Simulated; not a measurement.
# LaTl3: stress in a strained cell

LaTl3 is deformed so: equal xx and yy strain of +1 %. What stress and forces result, by LAPW, PAW and all-electron datasets made for the crystal?

Program: an electronic-structure code. Level of theory: DFT PBEsol, scalar-relativistic. These are calculated values, not measurements.

### 1 Starting point

Symmetry: Pm-3m, No. 221, cubic system. Conventional cell: a = 4.799 Å, b = 4.799 Å, c = 4.799 Å, α = 90.00°, β = 90.00°, γ = 90.00°. Around La (site symmetry m-3m) lie 12 Tl at 3.39 Å. Around Tl (site symmetry 4/mmm) lie 4 La at 3.39 Å and 8 Tl at 3.39 Å.

Coordinates:

```
La Tl
1.0
     4.79900    0.00000    0.00000
     0.00000    4.79900    0.00000
     0.00000    0.00000    4.79900
La Tl
1 3
Direct
  0.00000 0.00000 0.00000
  0.00000 0.50000 0.50000
  0.50000 0.00000 0.50000
  0.50000 0.50000 0.00000
```

Atoms are numbered in the order of the input: La1, Tl2, Tl3, Tl4.

### 2 After the deformation

Space group Pm-3m before, P4/mmm after.

### 3 All-electron LAPW

input.yaml reads:

```yaml
crystal:
  lattice:
    - [4.84699, 0.0, 0.0]
    - [0.0, 4.84699, 0.0]
    - [0.0, 0.0, 4.799]
  atoms:
    - { symbol: La, position: [0.0, 0.0, 0.0] }
    - { symbol: Tl, position: [0.0, 0.5, 0.5] }
    - { symbol: Tl, position: [0.5, 0.0, 0.5] }
    - { symbol: Tl, position: [0.5, 0.5, 0.0] }
kpoints:
  mp_grid: { grid: [8, 8, 8] }
  band_path:
    path:
      - [0.0, 0.0, 0.0]
      - [0.0, 0.5, 0.0]
      - [0.5, 0.5, 0.0]
      - [0.0, 0.0, 0.0]
      - [0.0, 0.0, 0.5]
      - [0.0, 0.5, 0.5]
      - [0.5, 0.5, 0.5]
      - [0.0, 0.0, 0.5]
      - [0.0, 0.5, 0.0]
    npoints: 5
scf:
  occupations: { method: fermi_dirac, width: 0.05 }
hamiltonian:
  xc: pbesol
  pseudopotentials: { kind: all_electron, lapw: { basis_error: 0.001 } }
output:
  forces: true
  stress: true
  eigenvalues: true
```

Launch:

```
$ dft run input.yaml --threads 1 --pin off --max-ram 4096MiB --backend cpu --events-out ev --progress --plain --runs-dir out
```

The log of the run:

```text
LAPW: plane waves up to 6.617 Å⁻¹, error target 1.0e-3 eV per atom; small_component_spin mean_spin; La in spheres of 1.705 Å, 27 of its electrons in bands, Dirac shells []; Tl in spheres of 1.705 Å, 35 of its electrons in bands, Dirac shells []
Engine: dft
Pseudopotentials: kind: all_electron
Pseudopotential: La, LAPW, valence charge 27, Koelling and Harmon's equation, gaussian nucleus
Pseudopotential: Tl, LAPW, valence charge 35, Koelling and Harmon's equation, gaussian nucleus
Functional definition: PBEsol
  exchange = pbesol_x
  correlation = pbesol_c
Crystal: 4 atoms, lattice volume = 112.744 Å³
Basis set: ecut = 166.81110996981582 eV, 547 PW (Γ), exchange–correlation at level 2
Bands: 80, of which v1, the nominal top of the filled ones, is band 66 counted from 1 (65 counted from 0)
Symmetry: 16 space group operations
Space group: P4/mmm (ITA 123), of the structure as read, at distance tolerance 4.8e-5 Å
k-points: 75 of 512
Non-local potential: La, projectors of the file, none
Non-local potential: Tl, projectors of the file, none
Initial density: superposition of atomic densities (chi_scale 0.1, normalization cell, long waves kept (reshape's long-wave potential 0.00 eV rms))
Initial wavefunctions: plane waves of lowest kinetic energy (no species holds an atomic orbital)
Functional: x = pbesol(κ = 0.804, μ = 0.12345679012345678), c = pbesol(β = 0.046)
iter 1 solved again at ethr=6.63e-4 eV; its pass at ethr=1.00e-1 eV (dr2=8.75e-1 eV) is discarded
SCF iter   1: F=—  HF=-1882904.944794 eV  |F-HF|=—  |Δ(HF+E_count)|=         —  Δρ=1.33e-2  dr2=8.75e-1  ethr=6.63e-4  ⟨swp⟩=2.0  Hψ=36605  notcnv=0
preconditioner: auto → Kerker (q_TF=auto, 2.801 Å⁻¹)  [metal: Δε(μ)=0.005 eV  Ē_g=11.540 eV  σ=0.050 eV  W_gap=0.02  n_scr=32 (ndim 8)  ℏωp=24.2 eV  f_vac=0.008  D(μ)=2.57/eV (n_scr^D=18)]
SCF iter   2: F=—  HF=-1882904.453842 eV  |F-HF|=—  |Δ(HF+E_count)|=   4.91e-1  Δρ=6.12e-3  dr2=1.52e-1  ethr=6.63e-4  ⟨swp⟩=2.0  Hψ=19471  notcnv=0  defer=1
SCF iter   3: F=—  HF=-1882904.407729 eV  |F-HF|=—  |Δ(HF+E_count)|=   4.61e-2  Δρ=5.19e-3  dr2=1.28e-1  ethr=1.15e-4  ⟨swp⟩=2.0  Hψ=18428  notcnv=0
SCF iter   4: F=—  HF=-1882904.384061 eV  |F-HF|=—  |Δ(HF+E_count)|=         —  Δρ=3.19e-3  dr2=4.80e-2  ethr=9.73e-5  ⟨swp⟩=2.0  Hψ=16618  notcnv=0
the basis was enlarged: its passes take 133.2 KiB over the memory plan, 1 of 1 planned eigensolver slots
SCF iter   5: F=—  HF=-1882904.369651 eV  |F-HF|=—  |Δ(HF+E_count)|=   1.44e-2  Δρ=1.17e-3  dr2=6.54e-3  ethr=3.64e-5  ⟨swp⟩=2.0  Hψ=18422  notcnv=0
iter 6 solved again at ethr=2.60e-7 eV; its pass at ethr=4.95e-6 eV (dr2=3.44e-4 eV) is discarded
SCF iter   6: F=—  HF=-1882904.368004 eV  |F-HF|=—  |Δ(HF+E_count)|=   1.65e-3  Δρ=3.38e-4  dr2=3.44e-4  ethr=2.60e-7  ⟨swp⟩=2.0  Hψ=30663  notcnv=0
SCF iter   7: F=—  HF=-1882904.367987 eV  |F-HF|=—  |Δ(HF+E_count)|=   1.73e-5  Δρ=1.09e-4  dr2=1.47e-5  ethr=2.60e-7  ⟨swp⟩=2.1  Hψ=18484  notcnv=0
SCF iter   8: F=—  HF=-1882904.367986 eV  |F-HF|=—  |Δ(HF+E_count)|=   1.16e-6  Δρ=6.69e-5  dr2=6.07e-6  ethr=1.11e-8  ⟨swp⟩=2.4  Hψ=18512  notcnv=0
SCF iter   9: F=—  HF=-1882904.367988 eV  |F-HF|=—  |Δ(HF+E_count)|=   2.53e-6  Δρ=2.77e-5  dr2=2.15e-6  ethr=4.60e-9  ⟨swp⟩=3.0  Hψ=18611  notcnv=0
SCF iter  10: F=—  HF=-1882904.367988 eV  |F-HF|=—  |Δ(HF+E_count)|=   3.88e-7  Δρ=1.30e-5  dr2=4.95e-7  ethr=1.63e-9  ⟨swp⟩=2.3  Hψ=18495  notcnv=0
SCF iter  11: F=-1882904.367988 eV  HF=-1882904.367988 eV  |F-HF|=3.52e-8  |Δ(HF+E_count)|=   1.54e-7  Δρ=6.27e-6  dr2=8.60e-8  ethr=3.75e-10  ⟨swp⟩=2.3  Hψ=18495  notcnv=0
SCF 1 converged in 11 iterations: F = -1882904.367988 eV  dr2 = 8.60e-8
NSCF: frozen V_eff on 41 k-points
SCF converged after 11 iterations
Free energy (F): -1882904.367988 eV
Harris-Foulkes:  -1882904.367988 eV  (|F-HF|=3.52e-8)
Internal energy: -1882904.346494 eV  (E = F + TS)
E sigma→0 (E₀):  -1882904.357241 eV
Entropy (-TS):   -0.021494 eV (-5.373 meV/atom)
Fermi energy:    16.478149 eV
--- Per-component energies (eV) ---
  E_band       = -7165.466393
  E_kinetic    = 2143648.967843
  E_xc         = -36084.294404
  E_electrostatic = -3990469.019933  (all electrons and nuclei)
  E_smearing   = -0.021494  (= −TS)
  E_closure    = -0.000000  (closes the sum)
  E_atoms      = -1882889.579537  (free atoms, spherical and without spin; not in F)
  Σ components = -1882904.367988   (vs F -1882904.367988, Δ=0.00e0)
  Basis errors (estimates in eV, not in F): energy 1.9e-4 per atom: plane waves 1.6e-4 (8.2e-5 summed), levels above the bands 1.1e-39, relativity 1.2e-8, radial functions 2.3e-5, core shells 1.6e-6; eigenvalues (radial functions only) 1.3e-6; not estimated: angular momenta, meshes, grids; target (lapw.basis_error) 1.0e-3; muffin-tin radii La 1.705 Å, Tl 1.705 Å
--- Forces (eV/Å), atoms counted from 1 ---
  atom   1  La     0.00000000     0.00000000     0.00000000
  atom   2  Tl     0.00000000    -0.00000000     0.00000000
  atom   3  Tl     0.00000000     0.00000000     0.00000000
  atom   4  Tl     0.00000000     0.00000000     0.00000000
  max |Σ_I F_I| component: 3.40e-30 eV/Å
--- Stress (GPa, compression-positive) ---
       -1.263657       0.000000       0.000000
        0.000000      -1.263657       0.000000
        0.000000       0.000000      -0.935147
  P = ⅓ Tr σ = -1.1542 GPa (-11.542 kbar)
--- Band table (eV; the first three rows and the last of 75) ---
  k-point 0: bands = ["-176.5203", "-176.5203", "-176.5188", "-110.0783", "-110.0716", "-110.0714", "-93.4165", "-93.4132", "-93.4132", "-93.4092", "-93.4092", "-93.4065", "-93.4061", "-93.4061", "-93.4058", "-93.4058", "-93.4019", "-93.3994", "-93.3994", "-93.3950", "-93.3950", "-93.3947", "-93.3947", "-93.3882", "-93.3882", "-93.3881", "-93.3881", "-80.6603", "-80.6590", "-80.6577", "-80.6560", "-80.6560", "-55.2619", "-55.2542", "-55.2542", "-55.2452", "-55.2452", "-55.2401", "-55.2400", "-55.2388", "-55.2388", "-16.2818", "0.0043", "0.0043", "0.0135", "4.7673", "4.7673", "4.7762", "4.7792", "4.9576", "4.9668", "5.2078", "5.2078", "5.2147", "5.4000", "5.4076", "5.5800", "5.6470", "5.6558", "5.6558", "7.1684", "12.3574", "12.4613", "15.5451", "15.5451", "15.6279", "17.8976", "17.8976", "17.9033", "18.3315", "18.5691", "18.5691", "18.5824", "18.9453", "18.9861", "18.9861", "19.2096", "19.3201", "20.7055", "20.9611"]
  k-point 1: bands = ["-176.5203", "-176.5203", "-176.5188", "-110.0783", "-110.0716", "-110.0714", "-93.4165", "-93.4132", "-93.4132", "-93.4092", "-93.4092", "-93.4065", "-93.4061", "-93.4061", "-93.4058", "-93.4058", "-93.4019", "-93.3994", "-93.3994", "-93.3950", "-93.3950", "-93.3947", "-93.3947", "-93.3882", "-93.3882", "-93.3881", "-93.3881", "-80.6603", "-80.6590", "-80.6577", "-80.6560", "-80.6560", "-55.2619", "-55.2541", "-55.2541", "-55.2453", "-55.2453", "-55.2402", "-55.2400", "-55.2388", "-55.2388", "-16.2812", "-0.0126", "0.0009", "0.0009", "4.7877", "4.7978", "4.7978", "4.8019", "4.9814", "4.9817", "5.2061", "5.2190", "5.2190", "5.3914", "5.4006", "5.5632", "5.6183", "5.6183", "5.6471", "7.3004", "12.0362", "12.4121", "15.5385", "15.5385", "15.9310", "17.5775", "17.8011", "17.8011", "18.3322", "18.5064", "18.5064", "18.5689", "18.8994", "18.9399", "19.0013", "19.0013", "19.3184", "21.1002", "21.3660"]
  k-point 2: bands = ["-176.5203", "-176.5203", "-176.5188", "-110.0783", "-110.0716", "-110.0714", "-93.4165", "-93.4132", "-93.4132", "-93.4092", "-93.4092", "-93.4065", "-93.4061", "-93.4061", "-93.4058", "-93.4058", "-93.4019", "-93.3994", "-93.3994", "-93.3950", "-93.3950", "-93.3947", "-93.3947", "-93.3882", "-93.3882", "-93.3881", "-93.3881", "-80.6603", "-80.6590", "-80.6577", "-80.6560", "-80.6560", "-55.2617", "-55.2539", "-55.2539", "-55.2455", "-55.2455", "-55.2403", "-55.2400", "-55.2388", "-55.2388", "-16.2797", "-0.0742", "-0.0073", "-0.0073", "4.8097", "4.8720", "4.8850", "4.8850", "5.0170", "5.0475", "5.1835", "5.2457", "5.2457", "5.3419", "5.4012", "5.5153", "5.5153", "5.5162", "5.6471", "7.6838", "11.1217", "12.5634", "15.4808", "15.4808", "16.5950", "16.7519", "17.6806", "17.6806", "18.3340", "18.4454", "18.4454", "18.5335", "18.6597", "18.9268", "19.0890", "19.0890", "19.5107", "21.6809", "21.7227"]
  k-point 74: bands = ["-176.5203", "-176.5203", "-176.5188", "-110.0783", "-110.0715", "-110.0715", "-93.4165", "-93.4132", "-93.4132", "-93.4092", "-93.4092", "-93.4065", "-93.4061", "-93.4061", "-93.4058", "-93.4058", "-93.4019", "-93.3994", "-93.3994", "-93.3950", "-93.3950", "-93.3947", "-93.3947", "-93.3882", "-93.3882", "-93.3881", "-93.3881", "-80.6603", "-80.6590", "-80.6577", "-80.6560", "-80.6560", "-55.2632", "-55.2540", "-55.2511", "-55.2467", "-55.2467", "-55.2413", "-55.2393", "-55.2393", "-55.2367", "-16.2729", "-0.0664", "-0.0658", "-0.0658", "4.9007", "4.9007", "4.9076", "4.9121", "5.0326", "5.0486", "5.0486", "5.2697", "5.2795", "5.2795", "5.2835", "5.2914", "5.5888", "5.5888", "5.5955", "10.6611", "10.6611", "10.6832", "13.4622", "15.2219", "15.2219", "15.2803", "18.2706", "18.2804", "18.2804", "18.3323", "18.3383", "18.3383", "18.4595", "19.7331", "19.7779", "20.5277", "20.6895", "20.7655", "20.7655"]
```

Wall time 2.4 min (1 thread of AMD EPYC 7R43 (Zen 3), shared host); peak memory 0.9 GiB.

Result: pressure -1.15 GPa; no gap.

### 4 Frozen-core PAW

input.yaml reads:

```yaml
crystal:
  lattice:
    - [4.84699, 0.0, 0.0]
    - [0.0, 4.84699, 0.0]
    - [0.0, 0.0, 4.799]
  atoms:
    - { symbol: La, position: [0.0, 0.0, 0.0] }
    - { symbol: Tl, position: [0.0, 0.5, 0.5] }
    - { symbol: Tl, position: [0.5, 0.0, 0.5] }
    - { symbol: Tl, position: [0.5, 0.5, 0.0] }
kpoints:
  mp_grid: { grid: [8, 8, 8] }
scf:
  occupations: { method: fermi_dirac, width: 0.05 }
hamiltonian:
  xc: pbesol
  pseudopotentials: { kind: paw }
output:
  forces: true
  stress: true
  eigenvalues: true
  efg: { contact_densities: true }
```

Launch:

```
$ dft run input.yaml --threads 1 --pin off --max-ram 4096MiB --backend cpu --events-out ev --progress --plain --runs-dir out
```

The log of the run:

```text
La, Tl: output.efg is read without spin–orbit coupling, which moves field gradients at and beside such atoms by some per cent and up to a factor of two; PAW files take it under magnetization.noncollinear and magnetization.spin_orbit
Engine: dft
Pseudopotentials: kind: paw
Pseudopotential: La, paw, valence charge 11, recommended cutoff 420 eV (normal)
Pseudopotential: Tl, paw, valence charge 13, recommended cutoff 420 eV (normal)
Functional definition: PBEsol
  exchange = pbesol_x
  correlation = pbesol_c
Crystal: 4 atoms, lattice volume = 112.744 Å³
Basis set: ecut = 420 eV, 2173 PW (Γ), exchange–correlation on 72×72×72 points (8 copies of the dense FFT grid, shifted against one another)
Bands: 30, of which v1, the nominal top of the filled ones, is band 25 counted from 1 (24 counted from 0)
Symmetry: 16 space group operations
Space group: P4/mmm (ITA 123), of the structure as read, at distance tolerance 4.8e-5 Å
k-points: 75 of 512
Non-local potential: La, projectors of the file, l = 0: 3, l = 1: 2, l = 2: 2, l = 3: 3
Non-local potential: Tl, projectors of the file, l = 0: 2, l = 1: 2, l = 2: 2, l = 3: 1
PAW form: soft (Blöchl's): semilocal exchange-correlation on the pseudo side does not see the compensation charge
PAW frozen core: La, regenerated for the run's functional, and the local potential with it (the file was generated under x = pbe(κ = 0.804, μ = 0.2195149727645171), c = pbe(β = 0.06672455060314922))
PAW frozen core: Tl, regenerated for the run's functional, and the local potential with it (the file was generated under x = pbe(κ = 0.804, μ = 0.2195149727645171), c = pbe(β = 0.06672455060314922))
PAW one-centre angular grid: La, 590 points (default); XC on 64 Gauss nodes
PAW one-centre angular grid: Tl, 590 points (default); XC on 64 Gauss nodes
Initial density: superposition of atomic densities (neutral atoms: chi_scale 0, normalization atom), corrected by the library's trained network
Initial wavefunctions: pseudopotential atomic-orbital guess
Functional: x = pbesol(κ = 0.804, μ = 0.12345679012345678), c = pbesol(β = 0.046)
SCF iter   1: F=—  HF=-40049.922767 eV  |F-HF|=—  |Δ(HF+E_count)|=         —  Δρ=2.66e-3  dr2=1.28e-2  ethr=1.77e-3  ⟨swp⟩=5.0  Hψ=9293  notcnv=0
preconditioner: auto → Kerker (q_TF=auto, 2.383 Å⁻¹)  [metal: Δε(μ)=0.013 eV  Ē_g=11.314 eV  σ=0.050 eV  W_gap=0.07  n_scr=26 (ndim 8)  ℏωp=24.2 eV  f_vac=0.000  D(μ)=2.79/eV (n_scr^D=18)]
SCF iter   2: F=—  HF=-40049.918664 eV  |F-HF|=—  |Δ(HF+E_count)|=   4.10e-3  Δρ=1.23e-3  dr2=3.32e-3  ethr=2.55e-5  ⟨swp⟩=2.4  Hψ=5096  notcnv=0
SCF iter   3: F=—  HF=-40049.917824 eV  |F-HF|=—  |Δ(HF+E_count)|=   8.40e-4  Δρ=3.56e-4  dr2=3.38e-4  ethr=6.64e-6  ⟨swp⟩=2.1  Hψ=3771  notcnv=0
SCF iter   4: F=—  HF=-40049.917730 eV  |F-HF|=—  |Δ(HF+E_count)|=   9.41e-5  Δρ=6.44e-5  dr2=5.66e-6  ethr=6.76e-7  ⟨swp⟩=2.0  Hψ=2848  notcnv=0
SCF iter   5: F=—  HF=-40049.917713 eV  |F-HF|=—  |Δ(HF+E_count)|=   1.65e-5  Δρ=1.88e-5  dr2=5.05e-7  ethr=1.13e-8  ⟨swp⟩=2.1  Hψ=4059  notcnv=0
SCF iter   6: F=-40049.917713 eV  HF=-40049.917713 eV  |F-HF|=2.18e-11  |Δ(HF+E_count)|=   5.36e-9  Δρ=3.90e-6  dr2=2.89e-8  ethr=2.00e-10  ⟨swp⟩=6.2  Hψ=9805  notcnv=0
SCF 1 converged in 6 iterations: F = -40049.917713 eV  dr2 = 2.89e-8
SCF converged after 6 iterations
Free energy (F): -40049.917713 eV
Harris-Foulkes:  -40049.917713 eV  (|F-HF|=2.18e-11)
Internal energy: -40049.896188 eV  (E = F + TS)
E sigma→0 (E₀):  -40049.906951 eV
Entropy (-TS):   -0.021525 eV (-5.381 meV/atom)
Fermi energy:    11.504804 eV
--- Per-component energies (eV) ---
  E_band       = 29.141161
  E_kinetic    = 1196.514596
  E_local      = -2864.870613  (includes V_loc(G=0)·N_el)
  E_nonlocal   = 1052.905142
  E_hartree    = 1055.188470
  E_xc         = -824.753729
  E_vxc        = -574.520785  (∫ρ·V_xc dr)
  E_paw        = -35384.415778  (= ΣΔE_a)
  E_vpaw       = -891.260713  (= ΣTr[D̂ρ^β])
  E_aug_tail   = 0.000103  (compensation charges beyond the density's cutoff)
  E_ewald      = -4280.748684
  E_core_change = 0.284305  (= ΣΔE_core)
  E_smearing   = -0.021525  (= −TS)
  E_closure    = -0.000000  (closes the sum)
  Σ components = -40049.917713   (vs F -40049.917713, Δ=0.00e0)
--- Forces (eV/Å), atoms counted from 1 ---
  atom   1  La    -0.00000000     0.00000000     0.00000000
  atom   2  Tl     0.00000000     0.00000000     0.00000000
  atom   3  Tl     0.00000000    -0.00000000     0.00000000
  atom   4  Tl     0.00000000     0.00000000     0.00000000
  max |Σ_I F_I| component: 3.79e-29 eV/Å
--- Stress (GPa, compression-positive) ---
       -1.283089       0.000000       0.000000
        0.000000      -1.283089       0.000000
        0.000000       0.000000      -0.954902
  P = ⅓ Tr σ = -1.1737 GPa (-11.737 kbar)
--- PAW observables at the nuclei: V_zz in 10²¹ V/m², potentials from the cell's mean, atoms counted from 1 ---
  atom   1  La V_zz =    -0.572032   η = 0.0000   by run symmetry: allowed
            electrostatic potential = -9878.539904 V   contact ρ = 2244015.910455 e/Å³
  atom   2  Tl V_zz =   +25.413254   η = 0.0368   by run symmetry: allowed
            electrostatic potential = -17136.732084 V   contact ρ = 15264417.006987 e/Å³
  atom   3  Tl V_zz =   +25.413254   η = 0.0368   by run symmetry: allowed
            electrostatic potential = -17136.732084 V   contact ρ = 15264417.006987 e/Å³
  atom   4  Tl V_zz =   +25.323031   η = 0.0000   by run symmetry: allowed
            electrostatic potential = -17136.724312 V   contact ρ = 15264415.857763 e/Å³
--- Band table (eV; the first three rows and the last of 75) ---
  k-point 0: bands = ["-21.2587", "-4.9699", "-4.9699", "-4.9607", "-0.2106", "-0.2106", "-0.2021", "-0.1985", "-0.0193", "-0.0102", "0.2302", "0.2302", "0.2374", "0.4210", "0.4286", "0.6025", "0.6682", "0.6769", "0.6769", "2.1955", "7.3835", "7.4874", "10.5722", "10.5722", "10.6549", "12.9060", "12.9060", "12.9116", "13.3334", "13.5706"]
  k-point 1: bands = ["-21.2581", "-4.9867", "-4.9733", "-4.9733", "-0.1901", "-0.1801", "-0.1801", "-0.1765", "0.0044", "0.0048", "0.2287", "0.2414", "0.2414", "0.4124", "0.4216", "0.5857", "0.6395", "0.6395", "0.6682", "2.3275", "7.0624", "7.4381", "10.5657", "10.5657", "10.9577", "12.5947", "12.8133", "12.8133", "13.3342", "13.5095"]
  k-point 2: bands = ["-21.2566", "-5.0482", "-4.9815", "-4.9815", "-0.1682", "-0.1065", "-0.0930", "-0.0930", "0.0399", "0.0706", "0.2062", "0.2681", "0.2681", "0.3628", "0.4222", "0.5366", "0.5366", "0.5387", "0.6683", "2.7108", "6.1482", "7.5894", "10.5082", "10.5082", "11.6211", "11.7774", "12.6962", "12.6962", "13.3360", "13.4477"]
  k-point 74: bands = ["-21.2498", "-5.0405", "-5.0400", "-5.0400", "-0.0773", "-0.0773", "-0.0705", "-0.0650", "0.0551", "0.0709", "0.0709", "0.2909", "0.3006", "0.3006", "0.3060", "0.3140", "0.6104", "0.6104", "0.6172", "5.6871", "5.6871", "5.7092", "8.4896", "10.2493", "10.2493", "10.3077", "13.2733", "13.2830", "13.2830", "13.3346"]
```

Wall time 13 s (1 thread of AMD EPYC 7R43 (Zen 3), shared host); peak memory 0.62 GiB.

Read from it: pressure -1.17 GPa; no gap; Vzz La1 -0.57 (η = 0.00), Tl2 25.41 (η = 0.04), Tl4 25.32 (η = 0.00) (10²¹ V/m²).

(Continued in part 2 of 2.)
